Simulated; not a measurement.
# In3Sb: tests of the settings

Aim, for In3Sb: see how the mixing preconditioner moves the results, then test the SCF method.

Method: DFT PBEsol, scalar-relativistic, plane waves, PAW.

1 further run of the same task is left out (it didn't finish). Runs told in other sessions of the task aren't counted.

### 1 The system as given

The structure is cubic, space group Pm-3m (No. 221). Conventional cell: a = 4.837 Å, b = 4.837 Å, c = 4.837 Å, α = 90.00°, β = 90.00°, γ = 90.00°. In (site symmetry 4/mmm) is surrounded by 8 In at 3.42 Å and 4 Sb at 3.42 Å. Sb (site symmetry m-3m) has 12 In at 3.42 Å in its first shell of neighbours.

Coordinates:

```cif
data_structure
_symmetry_space_group_name_H-M 'Pm-3m'
_symmetry_Int_Tables_number 221
_cell_length_a 4.8370
_cell_length_b 4.8370
_cell_length_c 4.8370
_cell_angle_alpha 90.000
_cell_angle_beta 90.000
_cell_angle_gamma 90.000
_cell_volume 113.17
loop_
_atom_site_label
_atom_site_type_symbol
_atom_site_symmetry_multiplicity
_atom_site_Wyckoff_symbol
_atom_site_fract_x
_atom_site_fract_y
_atom_site_fract_z
_atom_site_occupancy
In1 In 3 c 0.50000 0.50000 0.00000 1
Sb1 Sb 1 a 0.00000 0.00000 0.00000 1
```

Source of the structure: the Materials Project (structure only). It is taken as it stands there.

### 2 The base run, which the others are set against

The input, input.yaml:

```yaml
crystal:
  lattice:
    - [4.836962, 0.0, 0.0]
    - [0.0, 4.836962, 0.0]
    - [0.0, 0.0, 4.836962]
  atoms:
    - { symbol: In, position: [0.5, 0.5, 0.0] }
    - { symbol: In, position: [0.5, 0.0, 0.5] }
    - { symbol: In, position: [0.0, 0.5, 0.5] }
    - { symbol: Sb, position: [0.0, 0.0, 0.0] }
basis:
  ecutwfc: 420
kpoints:
  mp_grid: { grid: [10, 10, 10] }
hamiltonian:
  xc: pbesol
scf:
  occupations: { method: gaussian, width: 0.1 }
output:
  forces: true
  stress: true
  eigenvalues: true
  populations: true
  write_density: true
  write_potential: true
  elf: true
  volumetric_format: npy
```

Its results, from an earlier run: -5746.0333 eV/atom at zero smearing, pressure -2.70 GPa, largest force 0.000 eV/Å, no gap on the mesh, in 7 SCF cycles and 16 s.

### 3 Mixing preconditioner: none

input.yaml: that of step 2 with these lines changed.

```diff
@@ -18,2 +18,6 @@
   occupations: { method: gaussian, width: 0.1 }
+  mixing: { preconditioner: none }
+  max_iter: 120
+  lower_state_search: "off"
+  initial_density: { chi_scale: 0, normalization: atom }
 output:
@@ -22,6 +26 @@
   eigenvalues: true
-  populations: true
-  write_density: true
-  write_potential: true
-  elf: true
-  volumetric_format: npy
```

On the command line:

```console
dft run input.yaml --threads 1 --pin off --max-ram 2560MiB --backend cpu --events-out ev --progress --plain --runs-dir out
```

Standard output (excerpt; [...] marks lines left out):

```text
Warning: RAYON_NUM_THREADS=1 ignored (pool sized by the plan → 1); use --threads N
[...]
Pseudopotentials: kind: paw
Pseudopotential: In, paw, valence charge 13, recommended cutoff 420 eV (normal), In.paw
Pseudopotential: Sb, paw, valence charge 15, recommended cutoff 420 eV (normal), Sb.paw
Functional definition: PBEsol
[...]
Crystal: 4 atoms, lattice volume = 113.167 Å³
Basis set: ecut = 420 eV, 2205 PW (Γ), exchange–correlation on 72×72×72 points (8 copies of the dense FFT grid, shifted against one another)
Bands: 33, of which v1, the nominal top of the filled ones, is band 27 counted from 1 (26 counted from 0)
Symmetry: 48 space group operations
Space group: Pm-3m (ITA 221), of the structure as read, at distance tolerance 4.8e-5 Å
k-points: 56 of 1000
[...]
SCF iter   1: F=—  HF=-22984.282552 eV  |F-HF|=—  |Δ(HF+E_count)|=         —  Δρ=1.25e-2  dr2=3.81e-1  ethr=3.10e-3  ⟨swp⟩=7.2  Hψ=8265  notcnv=0  defer=2
[...]
SCF iter   7: F=-22984.139626 eV  HF=-22984.139626 eV  |F-HF|=1.76e-9  |Δ(HF+E_count)|=   4.08e-7  Δρ=3.16e-6  dr2=7.01e-9  ethr=1.85e-10  ⟨swp⟩=10.4  Hψ=9403  notcnv=0
[...]
SCF converged after 7 iterations
Free energy (F): -22984.139626 eV
[...]
E sigma→0 (E₀):  -22984.133187 eV
Entropy (-TS):   -0.012877 eV (-3.219 meV/atom)
Fermi energy:    9.299139 eV
[...]
--- Forces (eV/Å), atoms counted from 1 ---
  atom   1  In     0.00000000    -0.00000000    -0.00000000
  atom   2  In     0.00000000    -0.00000000     0.00000000
  atom   3  In     0.00000000     0.00000000     0.00000000
  atom   4  Sb    -0.00000000     0.00000000     0.00000000
[...]
--- Stress (GPa, compression-positive) ---
       -2.700082      -0.000000       0.000000
        0.000000      -2.700082      -0.000000
        0.000000      -0.000000      -2.700082
  P = ⅓ Tr σ = -2.7001 GPa (-27.001 kbar)
--- Band table (eV; the first three rows and the last of 56) ---
[...]
```

It took 23 s on 1 thread of Intel Xeon at 2.50GHz (Skylake/Cascade Lake), shared host; peak memory 0.47 GiB.

Read-out: -5746.0333 eV/atom at zero smearing, pressure -2.70 GPa and no gap on the mesh.

### 4 Mixing preconditioner set to kerker

input.yaml: that of step 3 with these lines changed.

```diff
@@ -18,3 +18,3 @@
   occupations: { method: gaussian, width: 0.1 }
-  mixing: { preconditioner: none }
+  mixing: { preconditioner: kerker }
   max_iter: 120
```

On the command line:

```console
dft run input.yaml --threads 1 --pin off --max-ram 2560MiB --backend cpu --events-out ev --progress --plain --runs-dir out
```

Standard output (excerpt; [...] marks lines left out):

```text
Warning: RAYON_NUM_THREADS=1 ignored (pool sized by the plan → 1); use --threads N
[...]
Pseudopotentials: kind: paw
Pseudopotential: In, paw, valence charge 13, recommended cutoff 420 eV (normal), In.paw
Pseudopotential: Sb, paw, valence charge 15, recommended cutoff 420 eV (normal), Sb.paw
Functional definition: PBEsol
[...]
Crystal: 4 atoms, lattice volume = 113.167 Å³
Basis set: ecut = 420 eV, 2205 PW (Γ), exchange–correlation on 72×72×72 points (8 copies of the dense FFT grid, shifted against one another)
Bands: 33, of which v1, the nominal top of the filled ones, is band 27 counted from 1 (26 counted from 0)
Symmetry: 48 space group operations
Space group: Pm-3m (ITA 221), of the structure as read, at distance tolerance 4.8e-5 Å
k-points: 56 of 1000
[...]
SCF iter   1: F=—  HF=-22984.282552 eV  |F-HF|=—  |Δ(HF+E_count)|=         —  Δρ=1.25e-2  dr2=3.81e-1  ethr=3.10e-3  ⟨swp⟩=7.2  Hψ=8265  notcnv=0  defer=2
[...]
SCF iter   7: F=-22984.139626 eV  HF=-22984.139626 eV  |F-HF|=3.25e-9  |Δ(HF+E_count)|=   4.31e-7  Δρ=8.26e-6  dr2=9.88e-8  ethr=1.85e-10  ⟨swp⟩=10.2  Hψ=8512  notcnv=0
[...]
SCF converged after 7 iterations
Free energy (F): -22984.139626 eV
[...]
E sigma→0 (E₀):  -22984.133187 eV
Entropy (-TS):   -0.012877 eV (-3.219 meV/atom)
Fermi energy:    9.299171 eV
[...]
--- Forces (eV/Å), atoms counted from 1 ---
  atom   1  In    -0.00000000     0.00000000     0.00000000
  atom   2  In    -0.00000000    -0.00000000     0.00000000
  atom   3  In     0.00000000     0.00000000     0.00000000
  atom   4  Sb     0.00000000    -0.00000000     0.00000000
[...]
--- Stress (GPa, compression-positive) ---
       -2.700138       0.000000       0.000000
        0.000000      -2.700138      -0.000000
        0.000000      -0.000000      -2.700138
  P = ⅓ Tr σ = -2.7001 GPa (-27.001 kbar)
--- Band table (eV; the first three rows and the last of 56) ---
[...]
```

Run time: 24 s. Hardware: 1 thread of Intel Xeon at 2.50GHz (Skylake/Cascade Lake), shared host; peak memory 0.47 GiB.

Read-out: -5746.0333 eV/atom at zero smearing, pressure -2.70 GPa and no gap on the mesh.

### 5 Mixing preconditioner set to ldos

input.yaml: that of step 4 with these lines changed.

```diff
@@ -18,3 +18,3 @@
   occupations: { method: gaussian, width: 0.1 }
-  mixing: { preconditioner: kerker }
+  mixing: { preconditioner: ldos }
   max_iter: 120
```

On the command line:

```console
dft run input.yaml --threads 1 --pin off --max-ram 2560MiB --backend cpu --events-out ev --progress --plain --runs-dir out
```

Standard output (excerpt; [...] marks lines left out):

```text
Warning: RAYON_NUM_THREADS=1 ignored (pool sized by the plan → 1); use --threads N
[...]
Pseudopotentials: kind: paw
Pseudopotential: In, paw, valence charge 13, recommended cutoff 420 eV (normal), In.paw
Pseudopotential: Sb, paw, valence charge 15, recommended cutoff 420 eV (normal), Sb.paw
Functional definition: PBEsol
[...]
Crystal: 4 atoms, lattice volume = 113.167 Å³
Basis set: ecut = 420 eV, 2205 PW (Γ), exchange–correlation on 72×72×72 points (8 copies of the dense FFT grid, shifted against one another)
Bands: 33, of which v1, the nominal top of the filled ones, is band 27 counted from 1 (26 counted from 0)
Symmetry: 48 space group operations
Space group: Pm-3m (ITA 221), of the structure as read, at distance tolerance 4.8e-5 Å
k-points: 56 of 1000
[...]
SCF iter   1: F=—  HF=-22984.282552 eV  |F-HF|=—  |Δ(HF+E_count)|=         —  Δρ=1.25e-2  dr2=3.81e-1  ethr=3.10e-3  ⟨swp⟩=7.2  Hψ=8265  notcnv=0  defer=2
[...]
SCF iter   7: F=-22984.139626 eV  HF=-22984.139626 eV  |F-HF|=1.85e-9  |Δ(HF+E_count)|=   1.38e-7  Δρ=2.00e-6  dr2=6.91e-9  ethr=1.85e-10  ⟨swp⟩=10.4  Hψ=8751  notcnv=0
[...]
SCF converged after 7 iterations
Free energy (F): -22984.139626 eV
[...]
E sigma→0 (E₀):  -22984.133187 eV
Entropy (-TS):   -0.012877 eV (-3.219 meV/atom)
Fermi energy:    9.299156 eV
[...]
--- Forces (eV/Å), atoms counted from 1 ---
  atom   1  In     0.00000000     0.00000000     0.00000000
  atom   2  In    -0.00000000    -0.00000000     0.00000000
  atom   3  In     0.00000000     0.00000000     0.00000000
  atom   4  Sb    -0.00000000     0.00000000    -0.00000000
[...]
--- Stress (GPa, compression-positive) ---
       -2.700144       0.000000       0.000000
       -0.000000      -2.700144      -0.000000
        0.000000       0.000000      -2.700144
  P = ⅓ Tr σ = -2.7001 GPa (-27.001 kbar)
--- Band table (eV; the first three rows and the last of 56) ---
[...]
```

Wall time 23 s (1 thread of Intel Xeon at 2.50GHz (Skylake/Cascade Lake), shared host); peak memory 0.47 GiB.

Read-out: -5746.0333 eV/atom at zero smearing, pressure -2.70 GPa and no gap on the mesh.

### 6 Mixing preconditioner: local-kerker

input.yaml: that of step 5 with these lines changed.

```diff
@@ -18,3 +18,3 @@
   occupations: { method: gaussian, width: 0.1 }
-  mixing: { preconditioner: ldos }
+  mixing: { preconditioner: local_kerker }
   max_iter: 120
```

On the command line:

```console
dft run input.yaml --threads 1 --pin off --max-ram 2560MiB --backend cpu --events-out ev --progress --plain --runs-dir out
```

Standard output (excerpt; [...] marks lines left out):

```text
Warning: RAYON_NUM_THREADS=1 ignored (pool sized by the plan → 1); use --threads N
[...]
Pseudopotentials: kind: paw
Pseudopotential: In, paw, valence charge 13, recommended cutoff 420 eV (normal), In.paw
Pseudopotential: Sb, paw, valence charge 15, recommended cutoff 420 eV (normal), Sb.paw
Functional definition: PBEsol
[...]
Crystal: 4 atoms, lattice volume = 113.167 Å³
Basis set: ecut = 420 eV, 2205 PW (Γ), exchange–correlation on 72×72×72 points (8 copies of the dense FFT grid, shifted against one another)
Bands: 33, of which v1, the nominal top of the filled ones, is band 27 counted from 1 (26 counted from 0)
Symmetry: 48 space group operations
Space group: Pm-3m (ITA 221), of the structure as read, at distance tolerance 4.8e-5 Å
k-points: 56 of 1000
[...]
SCF iter   1: F=—  HF=-22984.282552 eV  |F-HF|=—  |Δ(HF+E_count)|=         —  Δρ=1.25e-2  dr2=3.81e-1  ethr=3.10e-3  ⟨swp⟩=7.2  Hψ=8265  notcnv=0  defer=2
[...]
SCF iter   7: F=-22984.139626 eV  HF=-22984.139626 eV  |F-HF|=3.46e-9  |Δ(HF+E_count)|=   1.46e-8  Δρ=3.02e-6  dr2=6.83e-9  ethr=1.85e-10  ⟨swp⟩=10.0  Hψ=8444  notcnv=0
[...]
SCF converged after 7 iterations
Free energy (F): -22984.139626 eV
[...]
E sigma→0 (E₀):  -22984.133187 eV
Entropy (-TS):   -0.012877 eV (-3.219 meV/atom)
Fermi energy:    9.299139 eV
[...]
--- Forces (eV/Å), atoms counted from 1 ---
  atom   1  In     0.00000000    -0.00000000     0.00000000
  atom   2  In     0.00000000    -0.00000000    -0.00000000
  atom   3  In     0.00000000     0.00000000     0.00000000
  atom   4  Sb    -0.00000000     0.00000000    -0.00000000
[...]
--- Stress (GPa, compression-positive) ---
       -2.700079       0.000000       0.000000
        0.000000      -2.700079       0.000000
        0.000000      -0.000000      -2.700079
  P = ⅓ Tr σ = -2.7001 GPa (-27.001 kbar)
--- Band table (eV; the first three rows and the last of 56) ---
[...]
```

It took 24 s on 1 thread of Intel Xeon at 2.50GHz (Skylake/Cascade Lake), shared host; peak memory 0.47 GiB.

Read-out: -5746.0333 eV/atom at zero smearing, pressure -2.70 GPa and no gap on the mesh.

(Part 1 of 2 ends here.)
